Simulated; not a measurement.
# Cu3Pt (111): surface energy and levels, part 3 of 3

The task, for Cu3Pt: compute energy, relaxation and work function or band edges of the (111) face.

DFT PBE, scalar-relativistic, plane waves, PAW. Earlier steps stand in the parts before.

## (5) Relaxing the (111) slab

input.yaml

```yaml
crystal:
  lattice:
    - [5.2708773131, 0.0, 0.0]
    - [-2.6354386566, 4.5647136534, 0.0]
    - [0.0, 0.0, 19.3036533047]
  atoms:
    - { symbol: Cu, position: [0.1666666667, 0.8333333333, 0.3885274917] }
    - { symbol: Cu, position: [0.1666666667, 0.3333333333, 0.3885274917] }
    - { symbol: Cu, position: [0.6666666667, 0.8333333333, 0.3885274917] }
    - { symbol: Pt, position: [0.6666666667, 0.3333333333, 0.3885274917] }
    - { symbol: Cu, position: [0.8333333333, 0.1666666667, 0.5] }
    - { symbol: Cu, position: [0.8333333333, 0.6666666667, 0.5] }
    - { symbol: Cu, position: [0.3333333333, 0.1666666667, 0.5] }
    - { symbol: Pt, position: [0.3333333333, 0.6666666667, 0.5] }
    - { symbol: Cu, position: [0.5, 0.5, 0.6114725083] }
    - { symbol: Cu, position: [0.5, 0.0, 0.6114725083] }
    - { symbol: Cu, position: [0.0, 0.5, 0.6114725083] }
    - { symbol: Pt, position: [0.0, 0.0, 0.6114725083] }
basis:
  ecutwfc: 420
kpoints:
  mp_grid: { grid: [9, 9, 1] }
hamiltonian:
  xc: pbe
scf:
  occupations: { method: gaussian, width: 0.1 }
output:
  forces: true
  eigenvalues: true
  write_density: true
  write_potential: true
  elf: true
  volumetric_format: npy
relax:
  adjacent_minimum: "off"
  f_tol: 0.02
  max_steps: 60
efield:
  axis: 3
  dipole_correction: true
```

On the command line:

```
dft run input.yaml --threads 2 --pin off --max-ram 5120MiB --backend cpu --events-out ev --progress --plain --runs-dir out
```

Log:

```text
Warning: RAYON_NUM_THREADS=2 ignored (pool sized by the plan → 2); use --threads N
Engine: dft, x86_64-unknown-linux-gnu
Pseudopotentials: kind: paw
Pseudopotential: Cu, paw, valence charge 19, recommended cutoff 420 eV (normal), Cu.paw
Pseudopotential: Pt, paw, valence charge 18, recommended cutoff 420 eV (normal), Pt.paw
Functional definition: PBE
  parameter kappa = 0.804
  parameter beta = 0.06672455060314922
  exchange = pbe_x(kappa = kappa, mu = beta*pi^2/3)
  correlation = pbe_c(beta = beta)
Crystal: 12 atoms, lattice volume = 464.447 Å³
Basis set: ecut = 420 eV, 9083 PW (Γ), exchange–correlation on 72×72×270 points (8 copies of the dense FFT grid, shifted against one another)
Bands: 135, of which v1, the nominal top of the filled ones, is band 113 counted from 1 (112 counted from 0)
Symmetry: 6 space group operations
k-points: 12 of 81 (time reversal used)
Non-local potential: Cu, projectors of the file, l = 0: 3, l = 1: 2, l = 2: 3, l = 3: 1
Non-local potential: Pt, projectors of the file, l = 0: 3, l = 1: 2, l = 2: 2, l = 3: 1
PAW form: soft (Blöchl's): semilocal exchange-correlation on the pseudo side does not see the compensation charge
PAW one-centre angular grid: Cu, 590 points (default); XC on 64 Gauss nodes
PAW one-centre angular grid: Pt, 590 points (default); XC on 64 Gauss nodes
Initial density: superposition of atomic densities (neutral atoms: chi_scale 0, normalization atom), corrected by the library's trained network
Initial wavefunctions: pseudopotential atomic-orbital guess
Functional: x = pbe(κ = 0.804, μ = 0.2195149727645171), c = pbe(β = 0.06672455060314922)
SCF iter   1: F=—  HF=-97192.937901 eV  |F-HF|=—  |Δ(HF+E_count)|=         —  Δρ=2.95e-3  dr2=3.07e-2  ethr=1.77e-3  p=0.000 e·Å  D=1.63e-13 V/Å  ΔV_dip=-0.00 eV  dr2_dipole=1.27e-7  V_vac-E_F(+/−)=5.01/5.01 eV  ⟨swp⟩=6.8  Hψ=6454  notcnv=0  defer=73
efield: sawtooth ramp at fractional position 0.9500 (placed from the atoms, in the widest stretch of the axis that holds none; the zero of the levels goes with the place), width 0.1000; the density the first Hamiltonian is built on has a dipole p = 0.000 e·Å; the dipole correction subtracts the counter field D = 1.63e-13 V/Å, which shifts the + side's vacuum level by -0.00 eV against the − side's; the planar-averaged density in the ramp window peaks in size at 4.1e-5 e/Å³
preconditioner: auto → LDOS  [metal: Δε(μ)=0.051 eV  Ē_g=7.563 eV  σ=0.100 eV  W_gap=0.28  n_scr=110 (ndim 8)  ℏωp=19.6 eV  f_vac=0.608  D(μ)=8.73/eV (n_scr^D=52)  β→1.0]
SCF iter   2: F=—  HF=-97192.978839 eV  |F-HF|=—  |Δ(HF+E_count)|=   4.09e-2  Δρ=4.21e-3  dr2=6.61e-2  ethr=1.37e-5  p=0.000 e·Å  D=1.52e-5 V/Å  ΔV_dip=-0.00 eV  dr2_dipole=1.23e-7  V_vac-E_F(+/−)=5.04/5.04 eV  ⟨swp⟩=3.0  Hψ=3956  notcnv=0  defer=151
SCF iter   3: F=—  HF=-97192.967760 eV  |F-HF|=—  |Δ(HF+E_count)|=   1.11e-2  Δρ=2.83e-3  dr2=2.13e-2  ethr=1.37e-5  p=0.000 e·Å  D=6.65e-6 V/Å  ΔV_dip=-0.00 eV  dr2_dipole=2.76e-8  V_vac-E_F(+/−)=5.04/5.04 eV  ⟨swp⟩=2.0  Hψ=2876  notcnv=0  defer=151
SCF iter   4: F=—  HF=-97192.963074 eV  |F-HF|=—  |Δ(HF+E_count)|=   4.69e-3  Δρ=4.20e-4  dr2=6.14e-4  ethr=9.45e-6  p=0.000 e·Å  D=3.98e-6 V/Å  ΔV_dip=-0.00 eV  dr2_dipole=1.03e-8  V_vac-E_F(+/−)=5.03/5.03 eV  ⟨swp⟩=2.0  Hψ=2165  notcnv=0  defer=151
SCF iter   5: F=—  HF=-97192.963520 eV  |F-HF|=—  |Δ(HF+E_count)|=   4.46e-4  Δρ=3.25e-4  dr2=3.33e-4  ethr=2.73e-7  p=0.000 e·Å  D=1.76e-6 V/Å  ΔV_dip=-0.00 eV  dr2_dipole=1.75e-9  V_vac-E_F(+/−)=5.03/5.03 eV  ⟨swp⟩=2.9  Hψ=2902  notcnv=0  defer=151
SCF iter   6: F=—  HF=-97192.963493 eV  |F-HF|=—  |Δ(HF+E_count)|=   2.66e-5  Δρ=1.03e-4  dr2=3.33e-5  ethr=1.48e-7  p=0.000 e·Å  D=1.10e-6 V/Å  ΔV_dip=-0.00 eV  dr2_dipole=8.23e-10  V_vac-E_F(+/−)=5.03/5.03 eV  ⟨swp⟩=2.0  Hψ=2191  notcnv=0  defer=151
SCF iter   7: F=-97192.963503 eV  HF=-97192.963499 eV  |F-HF|=4.22e-6  |Δ(HF+E_count)|=   5.54e-6  Δρ=1.53e-5  dr2=1.08e-6  ethr=4.44e-9  p=0.000 e·Å  D=5.09e-7 V/Å  ΔV_dip=-0.00 eV  dr2_dipole=1.93e-10  V_vac-E_F(+/−)=5.03/5.03 eV  ⟨swp⟩=22.8  Hψ=18216  notcnv=0
SCF 1 converged in 7 iterations: F = -97192.963503 eV  dr2 = 1.08e-6
relax step   1: F+E_penalty+E_count = -97192.96350319 eV  Δ(F+E_penalty+E_count) = +0.000e0 eV  max|allowed force component| = 3.121e-1 eV/Å  Δτ_max = 0.0000 Å  (7 SCF iters, dr2 threshold 1.00e-5 eV, accepted)
[... 12 lines left out ...]
relax step   2: F+E_penalty+E_count = -97192.98475770 eV  Δ(F+E_penalty+E_count) = -2.125e-2 eV  max|allowed force component| = 1.182e-1 eV/Å  Δτ_max = 0.0394 Å  (6 SCF iters, dr2 threshold 6.09e-6 eV, accepted)
[... 10 lines left out ...]
relax step   3: F+E_penalty+E_count = -97192.99105586 eV  Δ(F+E_penalty+E_count) = -6.298e-3 eV  max|allowed force component| = 2.984e-2 eV/Å  Δτ_max = 0.0146 Å  (7 SCF iters, dr2 threshold 8.74e-7 eV, accepted)
[... 10 lines left out ...]
relax step   4: F+E_penalty+E_count = -97192.99152168 eV  Δ(F+E_penalty+E_count) = -4.658e-4 eV  max|allowed force component| = 7.367e-4 eV/Å  Δτ_max = 0.0047 Å  (7 SCF iters, accepted)
WARN: The output density's exchange-correlation potential varies sharply where the density is thin. Do not read a vacuum level from v_tot or v_xc, or from such a field of the output density. On a cell that repeats whose density bears no net charge and no dipole along the vacuum's axis use v_es (v_loc + v_h of the components); under efield.dipole_correction with no amplitude use v_es + v_field, which holds any external_charges[].barrier, or the levels of the report's work_function block, which leave it out; under a non-zero efield.amplitude the vacuum is tilted and has no level; on a cell that repeats and bears such a dipole with no correction it is tilted too, and efield.dipole_correction with no amplitude gives each side of its ramp a level where efield: is served; in a cell that repeats whose density bears a net charge (total_charge, or a fill off its count) it is curved and has none; of a slab under crystal.periodic whose density bears no net charge use v_es, which has a level on each side, short of where the two are joined; of another it falls or rises all the way out and has none; of a slab beside external_charges read slab_vacuum_level instead, which it has where they leave it neutral. The grid or the basis barely resolves most such structure, and the values can differ between equally converged runs; as a rule a tighter scf.convergence.dr2_threshold does not remove it. Where the density itself ripples (under the LDA too) a higher basis.ecutwfc lessens it. The files hold the spikes' plane waves up to the density's cutoff. Files: v_tot_of_output_density and the like, and their columns of v_z.tsv (output.write_potential); v_xc_of_output_density and the like, and their columns of v_comp_z.tsv (output.write_potential_components). Measured: with its Gaussian average of σ = 0.25 Å subtracted twice, the exchange-correlation potential is over 0.1 eV at 93 of the grid points where the equally averaged density (valence and model cores) is under 1e-3 e/Å³, and 0.181 eV at the most among them, at an averaged density of 2.3e-8 e/Å³. The input density's (outcome.potential() and, of a run that writes arrays, v_tot and v_xc) is over 0.1 eV, so measured, at 61 points of its own thin density, 0.112 eV at the most. See output.write_potential in the manual, Limitations
SCF converged after 7 iterations
Free energy (F): -97192.991522 eV
Harris-Foulkes:  -97192.991522 eV  (|F-HF|=5.78e-8)
Internal energy: -97192.949553 eV  (E = F + TS)
E sigma→0 (E₀):  -97192.970537 eV
Entropy (-TS):   -0.041969 eV (-3.497 meV/atom)
Fermi energy:    2.658379 eV
Dipole field:    D = 0.000001 V/Å  (p = 0.000002 e·Å, saw-weighted, corrected)
Work function:   Φ+ = 5.0163 eV   Φ− = 5.0163 eV
Levels:          The Fermi level and band energies are counted from a zero that moves with the ramp; work functions are not
--- Per-component energies (eV) ---
  E_band       = -6997.273204
  E_kinetic    = 4608.025380
  E_local      = -327652.299531  (includes V_loc(G=0)·N_el)
  E_nonlocal   = 4135.957460
  E_hartree    = 159411.116700
  E_xc         = -1581.123067
  E_vxc        = -1934.300265  (∫ρ·V_xc dr)
  E_paw        = -43352.114238  (= ΣΔE_a)
  E_vpaw       = -4976.894872  (= ΣTr[D̂ρ^β])
  E_aug_tail   = 0.002871  (compensation charges beyond the density's cutoff)
  E_efield     = 0.000000  (sawtooth field / dipole correction)
  E_vefield    = 0.000000  (∫n·V_field dr)
  E_ewald      = 107237.484873
  E_smearing   = -0.041969  (= −TS)
  E_closure    = 0.000000  (closes the sum)
  Σ components = -97192.991522   (vs F -97192.991522, Δ=0.00e0)
--- Forces (eV/Å), atoms counted from 1 ---
  atom   1  Cu    -0.00063799     0.00036835    -0.00056829
  atom   2  Cu     0.00000000    -0.00073669    -0.00056829
  atom   3  Cu     0.00063799     0.00036835    -0.00056829
  atom   4  Pt     0.00000000    -0.00000000     0.00008789
  atom   5  Cu     0.00000008    -0.00000005     0.00000013
  atom   6  Cu    -0.00000000     0.00000009     0.00000013
  atom   7  Cu    -0.00000008    -0.00000005     0.00000013
  atom   8  Pt     0.00000000     0.00000000    -0.00000004
  atom   9  Cu     0.00063796    -0.00036833     0.00056842
  atom  10  Cu    -0.00000000     0.00073665     0.00056842
  atom  11  Cu    -0.00063796    -0.00036833     0.00056842
  atom  12  Pt    -0.00000000     0.00000000    -0.00008808
  max |Σ_I F_I| component: 5.32e-7 eV/Å
--- Band table (eV; the first three rows and the last of 12) ---
  k-point 0: bands = ["-109.3843", "-109.3799", "-109.3799", "-109.2490", "-109.2490", "-109.2445", "-109.2445", "-109.2445", "-109.2445", "-95.0369", "-94.8616", "-94.8616", "-66.8029", "-66.7871", "-66.7871", "-66.7650", "-66.7642", "-66.7642", "-66.7414", "-66.7259", "-66.7259", "-66.6846", "-66.6839", "-66.6740", "-66.6740", "-66.6724", "-66.6724", "-66.6496", "-66.6491", "-66.6332", "-66.6332", "-66.6331", "-66.6331", "-66.5671", "-66.5652", "-66.5620", "-66.5620", "-66.5609", "-66.5609", "-49.3047", "-49.2775", "-49.2775", "-49.1410", "-49.1410", "-49.1407", "-49.1407", "-49.0207", "-49.0199", "-5.7059", "-3.8276", "-2.6164", "-2.3347", "-2.3347", "-2.1811", "-2.1811", "-1.6650", "-1.6557", "-1.6557", "-1.4752", "-1.4752", "-1.4192", "-1.2737", "-0.9566", "-0.7133", "-0.7133", "-0.3059", "-0.1313", "-0.1313", "0.0165", "0.0275", "0.0988", "0.1880", "0.1880", "0.2795", "0.2795", "0.3178", "0.3178", "0.3697", "0.3954", "0.3954", "0.4602", "0.5739", "0.5739", "0.9500", "1.0212", "1.0212", "1.0260", "1.0260", "1.0568", "1.0568", "1.1726", "1.3655", "1.4097", "1.4097", "1.4724", "1.5479", "1.5479", "1.5647", "1.5793", "1.5803", "1.8147", "1.8147", "2.0019", "2.0019", "2.0991", "2.0991", "2.1297", "2.1297", "2.2096", "2.4292", "2.4292", "3.0465", "3.2849", "3.4715", "3.4715", "4.6557", "4.7451", "4.7451", "4.9457", "4.9457", "4.9850", "7.1363", "7.4241", "7.7592", "8.3596", "8.3596", "8.3931", "8.5275", "8.7328", "8.7328", "9.3273", "9.7327", "9.7327", "10.3279", "10.8444"]
[... 3 lines left out ...]
--- Relaxed structure (4 steps of the walk, 4 accepted, 0 SCFs on fresh bases) ---
  F+E_penalty+E_count = -97192.99152168 eV   max|allowed force component| = 7.367e-4 eV/Å
  atoms:
    - { symbol: Cu, position: [0.16392514137372854, 0.8360748586262716, 0.38941437570714144] }
    - { symbol: Cu, position: [0.1639251413737285, 0.32785028274745703, 0.38941437570714144] }
    - { symbol: Cu, position: [0.672149717252543, 0.8360748586262715, 0.38941437570714144] }
    - { symbol: Pt, position: [0.6666666666666667, 0.3333333333333333, 0.39074199964369133] }
    - { symbol: Cu, position: [0.8333333324636196, 0.1666666675363804, 0.4999999999802549] }
    - { symbol: Cu, position: [0.8333333324636196, 0.6666666649272392, 0.4999999999802549] }
    - { symbol: Cu, position: [0.3333333350727608, 0.1666666675363804, 0.4999999999802549] }
    - { symbol: Pt, position: [0.3333333333333333, 0.6666666666666667, 0.5000000006711066] }
    - { symbol: Cu, position: [0.5027415260704353, 0.49725847392956474, 0.6105856243695743] }
    - { symbol: Cu, position: [0.5027415260704353, 0.005483052140870657, 0.6105856243695743] }
    - { symbol: Cu, position: [-0.00548305214087072, 0.4972584739295646, 0.6105856243695743] }
    - { symbol: Pt, position: [-1.118263433131573e-19, -3.1669081707825315e-20, 0.6092579995142896] }
```

It took 3.7 min on 2 threads of Intel Xeon at 2.70GHz, shared host; peak memory 1.3 GiB.

Step by step:

```csv
step,E - E(step 1) (eV/cell),largest force component (eV/Å)
1,0.0000,0.3121
2,-0.0213,0.1182
3,-0.0276,0.0298
4,-0.0280,0.0007
```

Step 1 is the start.

From the log: work function 5.02 eV.

Plane-averaged electrostatic potential energy of an electron across the slab, counted from the Fermi level:

z (Å), V (eV) and a bar:
```
     1.72       5.02 ##############################
     2.00       5.02 ##############################
     2.29       5.02 ##############################
     2.57       5.02 ##############################
     3.15       5.02 ##############################
     3.43       5.02 ##############################
     3.72       5.01 ##############################
     4.00       5.01 ##############################
     4.29       5.01 ##############################
     4.58       5.00 ##############################
     4.86       4.98 ##############################
     5.43       4.83 ##############################
     5.72       4.63 #############################
     6.01       4.17 #############################
     6.29       3.19 ############################
     6.58       0.95 #########################
     6.86      -5.22 #################
     7.15     -13.56 ######
     7.72     -17.07 ##
     8.01     -10.68 ##########
     8.29      -2.80 ####################
     8.58       0.16 ########################
     8.87      -2.52 ####################
     9.15     -10.30 ##########
     9.44     -16.91 ##
    10.01     -14.14 #####
    10.30      -6.09 ################
    10.58      -0.41 #######################
    10.87      -0.54 #######################
    11.15      -6.47 ###############
    11.44     -14.43 #####
    11.73     -18.32 
    12.30      -9.56 ###########
    12.58      -1.50 ######################
    12.87       2.32 ###########################
    13.16       3.78 ############################
    13.44       4.44 #############################
    13.73       4.75 ##############################
    14.01       4.89 ##############################
    14.58       4.99 ##############################
    14.87       5.00 ##############################
    15.16       5.01 ##############################
    15.44       5.01 ##############################
    15.73       5.01 ##############################
    16.01       5.02 ##############################
    16.30       5.02 ##############################
    16.87       5.02 ##############################
    17.16       5.02 ##############################
    17.44       5.02 ##############################
    17.73       5.02 ##############################
```

Density in a lattice plane of the grid's cell (edges 5.27 and 5.27 Å, at 0.389 of the third edge), which holds Cu and Pt.

Ten even steps from '0' (0.18 e/Å³) to '9' (59.04 e/Å³):
```
000001000000000001100000
000144200000000134200000
001596200000001598300000
003663000000002674100000
001210000000001220000000
000000000000000000000000
000000000000000000000000
000000000000000000000000
000000000000000000000000
000000000000000000000000
000000000000000000000000
000133200000000111100000
001586200000001111100000
003774100000001111000000
002321000000001110000000
000000000000000000000000
000000000000000000000000
000000000000000000000000
000000000000000000000000
000000000000000000000000
```
Columns run along the first of these edges and rows up along the second, over one cell in 24 and 20 even steps from the bottom left corner. Atoms in the plane (fractional): Cu at (0.16, 0.84), Cu at (0.16, 0.33), Cu at (0.67, 0.84), Pt at (0.67, 0.33).

ELF in the same plane.

Ten even steps from ' ' (0.16) to '@' (0.90):
```
..      ..::..        ....      ..::::..      ..
    ..--****==..              ::++**==::        
    --##@@%%==..            ::##@@@@++..        
  ..++%%%%++..            ..==%%%%**::          
  ..--==--..      ..      ..--==--..      ..    
    ..          ....        ....        ....    
              ......                ........    
                                ..............  
....                  ............::::::::......
....                  ........::--======--::....
..      ......        ......--==++****++==::....
      ::++++--..      ..::--++****##****==::....
    ::**@@%%==..    ....--++******##**++--::..  
  ..++%%@@**::    ....::==++**####****==::....  
  ..==++==..      ....::==**********==::....    
    ....        ......::==++++++++--::......    
              ........::::------::::........    
                ......................          
......              ............              ..
....                  ......                  ..
```
Columns run along the first of these edges and rows up along the second, over one cell in 24 and 20 even steps from the bottom left corner. Atoms in the plane (fractional): Cu at (0.16, 0.84), Cu at (0.16, 0.33), Cu at (0.67, 0.84), Pt at (0.67, 0.33).

Both are smooth fields of the valence electrons: close to the nuclei they are not physical.

## (6) What the (111) slab gives

The surface energy is (E_slab − N·E_bulk) / 2A, with N = 12 atoms and A = 24.06 Å².

|  | as cut | relaxed |
| --- | --- | --- |
| surface energy, mean of both faces | 1.43 J/m² | 1.42 J/m² |
| work function | 5.03 eV | 5.02 eV |
| dipole along +c (e·Å/cell) | 0.000 | 0.000 |

How the layers moved (bottom to top):

```tsv
plane	atoms	spacing to the next, as cut (Å)	relaxed (Å)	change (%)	rumpling (Å)
1	Cu3Pt	2.152	2.128	-1.1	0.026
2	Cu3Pt	2.152	2.128	-1.1	0.000
3	Cu3Pt				0.026
```

## (7) Outcome

What follows sums up all 3 parts.

```
                                    quantity      value
surface energy, (111), cut with Cu3Pt on top  1.42 J/m²
 work function, (111), cut with Cu3Pt on top    5.02 eV
```

**Reading.** On (111) the top spacing contracts by 1.1 %, and relaxation gains 0.010 J/m² a face. Spin-orbit coupling is left out for Pt.
